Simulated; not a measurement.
# SiC (Moissanite): a point defect seen from the nuclei (Y on a C site), part 3 of 3

Wanted: the field gradients around Y on a C site in SiC (Moissanite), cell charge -1, before and after the neighbours move. The cell is a supercell built from a COD entry. Planned: a single point, then a relaxation, then a check of ecutwfc.

DFT, PBE, plane-wave PAW, default files, scalar-relativistic, as far as a step names no other. Earlier steps stand in the parts before.

### 4 Settings changed: basis.ecutwfc = 550 eV

input.yaml

```yaml
crystal:
  lattice:
    - [6.152, 0.0, 0.0]
    - [-3.076, 5.327788284, 0.0]
    - [0.0, 0.0, 10.096]
  atoms:
    - { symbol: Si, position: [0.1666666666, 0.3333333334, 0.0] }
    - { symbol: Si, position: [0.1666666666, 0.3333333334, 0.5] }
    - { symbol: Si, position: [0.1666666666, 0.8333333334, 0.0] }
    - { symbol: Si, position: [0.1666666666, 0.8333333334, 0.5] }
    - { symbol: Si, position: [0.6666666666, 0.3333333334, 0.0] }
    - { symbol: Si, position: [0.6666666666, 0.3333333334, 0.5] }
    - { symbol: Si, position: [0.6666666666, 0.8333333334, 0.0] }
    - { symbol: Si, position: [0.6666666666, 0.8333333334, 0.5] }
    - { symbol: Si, position: [0.3333333334, 0.1666666666, 0.25] }
    - { symbol: Si, position: [0.3333333334, 0.1666666666, 0.75] }
    - { symbol: Si, position: [0.3333333334, 0.6666666666, 0.25] }
    - { symbol: Si, position: [0.3333333334, 0.6666666666, 0.75] }
    - { symbol: Si, position: [0.8333333334, 0.1666666666, 0.25] }
    - { symbol: Si, position: [0.8333333334, 0.1666666666, 0.75] }
    - { symbol: Si, position: [0.8333333334, 0.6666666666, 0.25] }
    - { symbol: Si, position: [0.8333333334, 0.6666666666, 0.75] }
    - { symbol: "Y", position: [0.1666666666, 0.3333333334, 0.1925] }
    - { symbol: C, position: [0.1666666666, 0.3333333334, 0.6925] }
    - { symbol: C, position: [0.1666666666, 0.8333333334, 0.1925] }
    - { symbol: C, position: [0.1666666666, 0.8333333334, 0.6925] }
    - { symbol: C, position: [0.6666666666, 0.3333333334, 0.1925] }
    - { symbol: C, position: [0.6666666666, 0.3333333334, 0.6925] }
    - { symbol: C, position: [0.6666666666, 0.8333333334, 0.1925] }
    - { symbol: C, position: [0.6666666666, 0.8333333334, 0.6925] }
    - { symbol: C, position: [0.3333333334, 0.1666666666, 0.4425] }
    - { symbol: C, position: [0.3333333334, 0.1666666666, 0.9425] }
    - { symbol: C, position: [0.3333333334, 0.6666666666, 0.4425] }
    - { symbol: C, position: [0.3333333334, 0.6666666666, 0.9425] }
    - { symbol: C, position: [0.8333333334, 0.1666666666, 0.4425] }
    - { symbol: C, position: [0.8333333334, 0.1666666666, 0.9425] }
    - { symbol: C, position: [0.8333333334, 0.6666666666, 0.4425] }
    - { symbol: C, position: [0.8333333334, 0.6666666666, 0.9425] }
total_charge: -1
kpoints:
  mp_grid: { grid: [4, 4, 2] }
scf:
  occupations: { method: fermi_dirac, width: 0.01 }
hamiltonian:
  xc: pbe
  pseudopotentials: { kind: paw }
output:
  forces: true
  stress: true
  populations: true
  efg: { contact_densities: true }
basis:
  ecutwfc: "550 eV"
```

Launch:

```bash
$ dft run input.yaml --threads 1 --pin off --max-ram 3072MiB --backend cpu --events-out ev --progress --plain --runs-dir out
```

Standard output:

```text
Warning: RAYON_NUM_THREADS=1 ignored (pool sized by the plan → 1); use --threads N
Y: output.efg is read without spin–orbit coupling, which moves field gradients at and beside such atoms by some per cent and up to a factor of two; PAW files take it under magnetization.noncollinear and magnetization.spin_orbit
[... 10 set-up lines as earlier in the session ...]
Crystal: 32 atoms, lattice volume = 330.912 Å³
Basis set: ecut = 550 eV, 9717 PW (Γ), exchange–correlation on 96×96×160 points (8 copies of the dense FFT grid, shifted against one another)
Bands: 100, of which v1, the nominal top of the filled ones, is band 68 counted from 1 (67 counted from 0)
[... 2 set-up lines as earlier in the session ...]
k-points: 8 of 32 (time reversal used)
[... 10 set-up lines as earlier in the session ...]
SCF iter   1: F=—  HF=-17751.646447 eV  |F-HF|=—  |Δ(HF+E_count)|=         —  Δρ=1.62e-2  dr2=2.28e0  ethr=1.77e-3  ⟨swp⟩=6.0  Hψ=3698  notcnv=0  defer=87
preconditioner: auto → Resta (q_TF=auto, 2.352 Å⁻¹)  ε∞=4.9  [insulator: Δε(μ)=0.032 eV  Ē_g=12.026 eV  σ=0.010 eV  W_gap=0.65  n_scr=66 (ndim 8)  ℏωp=23.6 eV  f_vac=0.000  D(μ)=11.84/eV (n_scr^D=98)  ε∞_Penn≈4.9]
SCF iter   2: F=—  HF=-17751.295627 eV  |F-HF|=—  |Δ(HF+E_count)|=   3.51e-1  Δρ=7.07e-3  dr2=4.91e-1  ethr=1.67e-3  ⟨swp⟩=1.5  Hψ=933  notcnv=0  defer=148
SCF iter   3: F=—  HF=-17751.233050 eV  |F-HF|=—  |Δ(HF+E_count)|=   6.26e-2  Δρ=4.74e-3  dr2=1.04e-1  ethr=3.61e-4  ⟨swp⟩=2.6  Hψ=885  notcnv=0  defer=198
SCF iter   4: F=—  HF=-17751.244915 eV  |F-HF|=—  |Δ(HF+E_count)|=   1.19e-2  Δρ=5.24e-3  dr2=1.91e-1  ethr=7.63e-5  ⟨swp⟩=2.6  Hψ=1526  notcnv=0  defer=195
SCF iter   5: F=—  HF=-17751.229607 eV  |F-HF|=—  |Δ(HF+E_count)|=   1.53e-2  Δρ=3.38e-3  dr2=8.52e-2  ethr=7.63e-5  ⟨swp⟩=1.1  Hψ=685  notcnv=0  defer=195
SCF iter   6: F=—  HF=-17751.221245 eV  |F-HF|=—  |Δ(HF+E_count)|=   8.36e-3  Δρ=1.04e-3  dr2=8.69e-3  ethr=6.26e-5  ⟨swp⟩=1.5  Hψ=615  notcnv=0  defer=195
SCF iter   7: F=—  HF=-17751.220501 eV  |F-HF|=—  |Δ(HF+E_count)|=   7.44e-4  Δρ=2.03e-4  dr2=3.12e-4  ethr=6.39e-6  ⟨swp⟩=2.0  Hψ=644  notcnv=0  defer=195
SCF iter   8: F=—  HF=-17751.220490 eV  |F-HF|=—  |Δ(HF+E_count)|=   1.08e-5  Δρ=1.89e-5  dr2=8.95e-7  ethr=2.29e-7  ⟨swp⟩=2.0  Hψ=811  notcnv=0  defer=195
SCF iter   9: F=—  HF=-17751.220658 eV  |F-HF|=—  |Δ(HF+E_count)|=   1.68e-4  Δρ=6.86e-6  dr2=2.15e-7  ethr=6.58e-10  ⟨swp⟩=2.6  Hψ=1319  notcnv=0  defer=195
SCF iter  10: F=-17751.220658 eV  HF=-17751.220658 eV  |F-HF|=7.12e-8  |Δ(HF+E_count)|=   1.58e-8  Δρ=3.58e-6  dr2=8.82e-8  ethr=7.35e-11  ⟨swp⟩=12.9  Hψ=4478  notcnv=0
SCF 1 converged in 10 iterations: F = -17751.220658 eV  dr2 = 8.82e-8
SCF converged after 10 iterations
Free energy (F): -17751.220658 eV
Harris-Foulkes:  -17751.220658 eV  (|F-HF|=7.12e-8)
Internal energy: -17751.215385 eV  (E = F + TS)
E sigma→0 (E₀):  -17751.218022 eV
Entropy (-TS):   -0.005273 eV (-0.165 meV/atom)
Fermi energy:    11.960375 eV
--- Per-component energies (eV) ---
  E_band       = 464.196835
  E_kinetic    = 2466.501656
  E_local      = -2358.314323  (includes V_loc(G=0)·N_el)
  E_nonlocal   = 880.787352
  E_hartree    = 801.506726
  E_xc         = -1842.513762
  E_vxc        = -1927.882360  (∫ρ·V_xc dr)
  E_paw        = -12525.296553  (= ΣΔE_a)
  E_vpaw       = -199.906603  (= ΣTr[D̂ρ^β])
  E_aug_tail   = 0.000074  (compensation charges beyond the density's cutoff)
  E_ewald      = -5173.886556
  E_smearing   = -0.005273  (= −TS)
  E_closure    = -0.000000  (closes the sum)
  E_deformation_potential = -19.314522  (in the stress; not in F)
  Σ components = -17751.220658   (vs F -17751.220658, Δ=0.00e0)
--- Forces (eV/Å), atoms counted from 1 ---
  atom   1  Si     0.00000000    -0.00000000   -11.42037850
  atom   2  Si     0.00000000    -0.00000000     0.18365262
  atom   3  Si     0.01334098     0.00770242     1.21111808
  atom   4  Si     0.21313976     0.12305630     0.55398260
  atom   5  Si     0.00000000    -0.01540483     1.21111808
  atom   6  Si    -0.00000000    -0.24611259     0.55398260
  atom   7  Si    -0.01334098     0.00770242     1.21111808
  atom   8  Si    -0.21313976     0.12305630     0.55398260
  atom   9  Si    12.24796751    -7.07136734     5.42012136
  atom  10  Si     0.08405616    -0.04852985     0.86740495
  atom  11  Si     0.00000000    14.14273467     5.42012136
  atom  12  Si     0.00000000     0.09705970     0.86740495
  atom  13  Si   -12.24796751    -7.07136734     5.42012136
  atom  14  Si    -0.08405616    -0.04852985     0.86740495
  atom  15  Si    -0.00000000     0.00000000     0.68924411
  atom  16  Si     0.00000000     0.00000000     0.89864626
  atom  17  Y     -0.00000000     0.00000000    -2.02767565
  atom  18  C      0.00000000    -0.00000000    -0.84990089
  atom  19  C     -0.31084617    -0.17946712    -1.20548511
  atom  20  C     -0.22152026    -0.12789478    -0.80713776
  atom  21  C      0.00000000     0.35893424    -1.20548511
  atom  22  C      0.00000000     0.25578956    -0.80713776
  atom  23  C      0.31084617    -0.17946712    -1.20548511
  atom  24  C      0.22152026    -0.12789478    -0.80713776
  atom  25  C      0.22458823    -0.12966608    -0.15651683
  atom  26  C      0.44175521    -0.25504749    -1.16504976
  atom  27  C     -0.00000000     0.25933216    -0.15651683
  atom  28  C      0.00000000     0.51009497    -1.16504976
  atom  29  C     -0.22458823    -0.12966608    -0.15651683
  atom  30  C     -0.44175521    -0.25504749    -1.16504976
  atom  31  C      0.00000000     0.00000000    -0.75937931
  atom  32  C      0.00000000     0.00000000    -0.86922671
  max |Σ_I F_I| component: 2.95e-4 eV/Å
--- Stress (GPa, compression-positive) ---
       24.125735       0.000000       0.000000
        0.000000      24.125735      -0.000000
        0.000000      -0.000000      15.984211
  P = ⅓ Tr σ = 21.4119 GPa (214.119 kbar)
--- PAW observables at the nuclei: V_zz in 10²¹ V/m², potentials from the cell's mean, atoms counted from 1 ---
  atom   1  Si V_zz =    +1.471878   η = 0.0000   by run symmetry: allowed
            electrostatic potential = -1364.191599 V   contact ρ = 12812.297227 e/Å³
  atom   2  Si V_zz =    +1.777481   η = 0.0000   by run symmetry: allowed
            electrostatic potential = -1362.835363 V   contact ρ = 12807.108796 e/Å³
  atom   3  Si V_zz =    +1.423196   η = 0.1724   by run symmetry: allowed
            electrostatic potential = -1362.948378 V   contact ρ = 12807.464888 e/Å³
  atom   4  Si V_zz =    +1.819203   η = 0.2863   by run symmetry: allowed
            electrostatic potential = -1362.883292 V   contact ρ = 12807.283950 e/Å³
  atom   5  Si V_zz =    +1.423196   η = 0.1724   by run symmetry: allowed
            electrostatic potential = -1362.948378 V   contact ρ = 12807.464889 e/Å³
  atom   6  Si V_zz =    +1.819203   η = 0.2863   by run symmetry: allowed
            electrostatic potential = -1362.883292 V   contact ρ = 12807.283950 e/Å³
  atom   7  Si V_zz =    +1.423196   η = 0.1724   by run symmetry: allowed
            electrostatic potential = -1362.948378 V   contact ρ = 12807.464888 e/Å³
  atom   8  Si V_zz =    +1.819203   η = 0.2863   by run symmetry: allowed
            electrostatic potential = -1362.883292 V   contact ρ = 12807.283950 e/Å³
  atom   9  Si V_zz =    -2.731060   η = 0.8803   by run symmetry: allowed
            electrostatic potential = -1364.281620 V   contact ρ = 12813.709126 e/Å³
  atom  10  Si V_zz =    +1.609916   η = 0.0340   by run symmetry: allowed
            electrostatic potential = -1362.770891 V   contact ρ = 12807.378352 e/Å³
  atom  11  Si V_zz =    -2.731060   η = 0.8803   by run symmetry: allowed
            electrostatic potential = -1364.281620 V   contact ρ = 12813.709127 e/Å³
  atom  12  Si V_zz =    +1.609916   η = 0.0340   by run symmetry: allowed
            electrostatic potential = -1362.770891 V   contact ρ = 12807.378352 e/Å³
  atom  13  Si V_zz =    -2.731060   η = 0.8803   by run symmetry: allowed
            electrostatic potential = -1364.281620 V   contact ρ = 12813.709126 e/Å³
  atom  14  Si V_zz =    +1.609916   η = 0.0340   by run symmetry: allowed
            electrostatic potential = -1362.770891 V   contact ρ = 12807.378352 e/Å³
  atom  15  Si V_zz =    +1.597257   η = 0.0000   by run symmetry: allowed
            electrostatic potential = -1363.077703 V   contact ρ = 12807.775796 e/Å³
  atom  16  Si V_zz =    +1.561707   η = 0.0000   by run symmetry: allowed
            electrostatic potential = -1362.803101 V   contact ρ = 12807.190559 e/Å³
  atom  17  Y  V_zz =    -0.696612   η = 0.0000   by run symmetry: allowed
            electrostatic potential = -5720.573568 V   contact ρ = 443882.699449 e/Å³
  atom  18  C  V_zz =    +0.042831   η = 0.0000   by run symmetry: allowed
            electrostatic potential = -419.380726 V   contact ρ = 866.967199 e/Å³
  atom  19  C  V_zz =    +1.233720   η = 0.4090   by run symmetry: allowed
            electrostatic potential = -419.633027 V   contact ρ = 868.026366 e/Å³
  atom  20  C  V_zz =    -0.129275   η = 0.9562   by run symmetry: allowed
            electrostatic potential = -419.363601 V   contact ρ = 867.036084 e/Å³
  atom  21  C  V_zz =    +1.233720   η = 0.4090   by run symmetry: allowed
            electrostatic potential = -419.633027 V   contact ρ = 868.026366 e/Å³
  atom  22  C  V_zz =    -0.129275   η = 0.9562   by run symmetry: allowed
            electrostatic potential = -419.363601 V   contact ρ = 867.036084 e/Å³
  atom  23  C  V_zz =    +1.233720   η = 0.4090   by run symmetry: allowed
            electrostatic potential = -419.633027 V   contact ρ = 868.026366 e/Å³
  atom  24  C  V_zz =    -0.129275   η = 0.9562   by run symmetry: allowed
            electrostatic potential = -419.363601 V   contact ρ = 867.036084 e/Å³
  atom  25  C  V_zz =    +0.715645   η = 0.0460   by run symmetry: allowed
            electrostatic potential = -419.421548 V   contact ρ = 867.415531 e/Å³
  atom  26  C  V_zz =    +0.777606   η = 0.1367   by run symmetry: allowed
            electrostatic potential = -419.491085 V   contact ρ = 867.402102 e/Å³
  atom  27  C  V_zz =    +0.715645   η = 0.0460   by run symmetry: allowed
            electrostatic potential = -419.421548 V   contact ρ = 867.415531 e/Å³
  atom  28  C  V_zz =    +0.777606   η = 0.1367   by run symmetry: allowed
            electrostatic potential = -419.491085 V   contact ρ = 867.402102 e/Å³
  atom  29  C  V_zz =    +0.715645   η = 0.0460   by run symmetry: allowed
            electrostatic potential = -419.421548 V   contact ρ = 867.415531 e/Å³
  atom  30  C  V_zz =    +0.777606   η = 0.1367   by run symmetry: allowed
            electrostatic potential = -419.491085 V   contact ρ = 867.402102 e/Å³
  atom  31  C  V_zz =    +0.160583   η = 0.0000   by run symmetry: allowed
            electrostatic potential = -419.481012 V   contact ρ = 866.958606 e/Å³
  atom  32  C  V_zz =    +0.258977   η = 0.0000   by run symmetry: allowed
            electrostatic potential = -419.457335 V   contact ρ = 866.947519 e/Å³
--- Band table (eV; the first three rows and the last of 8) ---
  k-point 0: bands = ["-29.1481", "-10.6498", "-10.6498", "-10.4098", "-5.2441", "-4.0478", "-3.8094", "-1.9841", "-1.9841", "-1.9526", "-1.7017", "-1.1689", "-1.1689", "-1.1157", "-1.1157", "-1.0921", "-0.7764", "-0.4970", "-0.4970", "1.7165", "1.8416", "1.9028", "1.9028", "2.0926", "2.0926", "2.1864", "2.4180", "3.0210", "3.0210", "3.6449", "4.4930", "4.4930", "4.9438", "4.9438", "5.3466", "5.6030", "6.3151", "6.8071", "6.8610", "6.8610", "6.9719", "6.9719", "7.3721", "7.6393", "7.6393", "7.6645", "7.6870", "7.7897", "7.9319", "7.9319", "8.0568", "8.0568", "8.3273", "8.3273", "8.8135", "8.8135", "8.8786", "9.2085", "9.2085", "9.3759", "9.3759", "9.9065", "9.9065", "9.9941", "10.1972", "10.5809", "10.5809", "11.4855", "11.8129", "11.8129", "13.1616", "13.1616", "13.2492", "13.4586", "13.8880", "13.8880", "13.9691", "14.1923", "14.1923", "14.5409", "15.1075", "15.1075", "15.2624", "15.4316", "15.9803", "15.9836", "15.9836", "16.0293", "16.6206", "16.6206", "16.6799", "16.8812", "16.8812", "17.3175", "17.3175", "17.4697", "17.5093", "17.5093", "17.5732", "18.0616"]
  k-point 1: bands = ["-29.1481", "-10.6498", "-10.6498", "-10.4099", "-5.0908", "-4.6561", "-2.7667", "-2.5531", "-1.8549", "-1.8549", "-1.8263", "-1.6205", "-1.6205", "-1.2183", "-0.7061", "-0.7061", "-0.6713", "-0.5260", "-0.5260", "1.7470", "1.7470", "1.7559", "1.9188", "2.2388", "2.2388", "2.7230", "2.8870", "2.8870", "3.0004", "3.0955", "3.8032", "4.1310", "4.1310", "5.8238", "6.1183", "6.1183", "6.2424", "6.2424", "6.9586", "6.9586", "6.9748", "7.0166", "7.1113", "7.5520", "7.5520", "7.8633", "7.8633", "7.9965", "8.0498", "8.0498", "8.3860", "8.3860", "8.4129", "8.4205", "8.5222", "8.6723", "8.8824", "8.8824", "8.8981", "8.8981", "9.6220", "9.6220", "9.8009", "9.8009", "10.1230", "10.5471", "10.5471", "11.6048", "11.8749", "11.8749", "12.9945", "13.1836", "13.1836", "13.2539", "13.4457", "13.4457", "14.0663", "14.4876", "14.4876", "14.8168", "15.1779", "15.7195", "15.7195", "16.0533", "16.2114", "16.6599", "16.6599", "16.8076", "16.8076", "16.8990", "16.9431", "16.9431", "17.0136", "17.0136", "17.0251", "17.1379", "17.3737", "17.4146", "17.7303", "17.7303"]
  k-point 2: bands = ["-29.1481", "-10.6594", "-10.6521", "-10.4085", "-4.9693", "-3.7977", "-3.5491", "-2.9448", "-2.1431", "-2.1396", "-1.9438", "-1.7204", "-1.5100", "-1.2867", "-1.2129", "-1.1365", "-0.6747", "-0.2714", "-0.2689", "2.0343", "2.2236", "2.3762", "2.4055", "2.5086", "2.6324", "2.7904", "3.1689", "3.2987", "3.5060", "4.0370", "4.2873", "4.6472", "4.9393", "4.9759", "5.2215", "5.7216", "5.8823", "6.0243", "6.3045", "6.5211", "6.5592", "6.5908", "7.0831", "7.1579", "7.2446", "7.4417", "7.5093", "7.6890", "7.7694", "7.8492", "7.9404", "8.0719", "8.1432", "8.1512", "8.2611", "8.2728", "8.3174", "8.3248", "8.6415", "8.9505", "9.0390", "9.0499", "9.7592", "9.8671", "10.5315", "11.4138", "11.8230", "11.8298", "11.9405", "11.9548", "13.4654", "13.6436", "14.0419", "14.0816", "14.2550", "14.3534", "14.5196", "14.7832", "14.9271", "15.2150", "15.5339", "15.6190", "15.8635", "15.8796", "16.0845", "16.2521", "16.4813", "16.4839", "16.6915", "16.8094", "16.8685", "17.0184", "17.1888", "17.4204", "17.4362", "17.5934", "17.7402", "17.8317", "18.0913", "18.1387"]
  k-point 7: bands = ["-29.1481", "-10.6656", "-10.6575", "-10.4072", "-4.3027", "-3.8578", "-3.3151", "-3.2818", "-2.9998", "-2.6623", "-2.0593", "-1.7506", "-1.2804", "-1.2117", "-1.1430", "-1.0977", "-0.9604", "-0.5669", "-0.5502", "2.5085", "2.5625", "2.9788", "3.2228", "3.3055", "3.4276", "3.4967", "3.5946", "3.8336", "4.0423", "4.2425", "4.4322", "4.7556", "5.0395", "5.1328", "5.3142", "5.3806", "5.4122", "5.6967", "5.8739", "5.9544", "6.0541", "6.2454", "6.4471", "6.5636", "6.6060", "6.7563", "6.8909", "6.9352", "7.1622", "7.2314", "7.6205", "7.7549", "7.8385", "7.9329", "7.9712", "8.0021", "8.3404", "8.5479", "8.8323", "8.8446", "8.9632", "9.0378", "9.1119", "9.2348", "11.3776", "11.7657", "11.9124", "12.0658", "12.2144", "13.4858", "13.8188", "14.2289", "14.6668", "14.7915", "15.0005", "15.0908", "15.2108", "15.2435", "15.5534", "15.6797", "15.7668", "15.8316", "15.9719", "16.0912", "16.1816", "16.3648", "16.4566", "16.5468", "16.6575", "16.8922", "16.9636", "17.1345", "17.3245", "17.4599", "17.7070", "17.7657", "17.9099", "18.0765", "18.2499", "18.3738"]
--- Löwdin populations: 32 sites ---
  site symbol       q [e]
     0     Si      2.8578
     1     Si      2.9357
     2     Si      2.9282
     3     Si      2.9542
     4     Si      2.9282
     5     Si      2.9542
     6     Si      2.9282
     7     Si      2.9542
     8     Si      2.8597
     9     Si      2.9451
    10     Si      2.8597
    11     Si      2.9451
    12     Si      2.8597
    13     Si      2.9451
    14     Si      2.9211
    15     Si      2.9515
    16      Y     12.8542
    17      C      5.0207
    18      C      4.9610
    19      C      5.0130
    20      C      4.9610
    21      C      5.0130
    22      C      4.9610
    23      C      5.0130
    24      C      4.9709
    25      C      4.9902
    26      C      4.9709
    27      C      4.9902
    28      C      4.9709
    29      C      4.9902
    30      C      5.0172
    31      C      5.0102
  spilling = 0.011505 (of n_electrons = 136.000000)
```

Wall time 47 s (1 thread of Arm Neoverse V2, shared host); peak memory 0.83 GiB.

State: no gap over 0.1 eV on the mesh, largest force 15.146 eV/Å, pressure 21.4 GPa.

Against step 2 (V_zz in 10²¹ V/m²; 9 of 16 rows, with the four largest changes of size):

```
site       atoms  V_zz, PBE  V_zz, ecutwfc 550 eV  η, PBE  η, ecutwfc 550 eV
   Y          17      -0.70                 -0.70    0.00               0.00
 Si9   9, 11, 13      -2.73                 -2.73    0.88               0.88
 Si1           1       1.47                  1.47    0.00               0.00
 C19  19, 21, 23       1.23                  1.23    0.41               0.41
 C25  25, 27, 29       0.71                  0.72    0.05               0.05
 C26  26, 28, 30       0.78                  0.78    0.14               0.14
 Si2           2       1.78                  1.78    0.00               0.00
Si15          15       1.60                  1.60    0.00               0.00
 Si3     3, 5, 7       1.42                  1.42    0.17               0.17
```

The sizes of the gradients above 0.15 moved by 0.0 % in the median, 0.4 % at the site that moves most (small gradients counted from 0.15; C19, 1.229 to 1.234). The free energy moved by -1.4 meV/atom.

### 5 Summary of results

The summary covers parts 1 to 3.

```
                                                         quantity                                                                                                                                                                            value
                                                   state (step 3)                                                                                                      no gap over 0.1 eV on the mesh, largest force 0.022 eV/Å, pressure 13.4 GPa
                                 V_zz by site, step 3 (10²¹ V/m²)                                                                                             Y -11.12, Si1 1.01, Si9 -4.63, C26 1.17, C19 -0.75, Si3 0.87, Si15 1.27, C32 0.30, …
                             step 3 (ions relaxed) against step 2  45 % in the median, over a factor of two at the site that moves most (small gradients counted from 0.15; Y, -0.70 to -11.12), with a change of sign at C19, C25, C31 and others
step 4 (basis.ecutwfc = 550 eV) against step 2, before relaxation                                                                  0.0 % in the median, 0.4 % at the site that moves most (small gradients counted from 0.15; C19, 1.229 to 1.234)
```

In words: The largest gradient sits at Y (4 Si at 2.30–2.45 Å, 3 C at 2.56 Å). The runs allow no spin. The relaxation kept the symmetry P3m1, so a distorted place of lower energy may have been missed. With states at the Fermi level, this mesh doesn't settle the gradients near the defect. Moves of at most 1.17 Å on relaxation changed gradients by over a factor of two in size at the worst site (45 % in the median) (gradients over 0.15 counted), so at some sites the starting positions were a poor guide. The run isn't spin-polarised, and a state with spin may lie lower. The defect repeats with the cell of 32 atoms, so it feels its images: sites between two images don't show the values beside a lone defect, and zeros or small values of η there can come from the images' arrangement. C and Si carry a gradient in the pure host already, so the values there aren't the defect's effect alone. The relaxation keeps the site symmetry 3m of the start, so the impurity can move only along its axis; a distortion that would localise the carrier isn't explored. A uniform background compensates the cell's charge. The defect cell has no gap above 0.1 eV on its mesh, so the values hang on the smearing and the k-mesh. The cell keeps the host's lattice, where the PBE pressure is 13 GPa (in a charged cell this depends on the convention for the mean potential). The program warns that gradients near heavy atoms lack spin–orbit coupling.
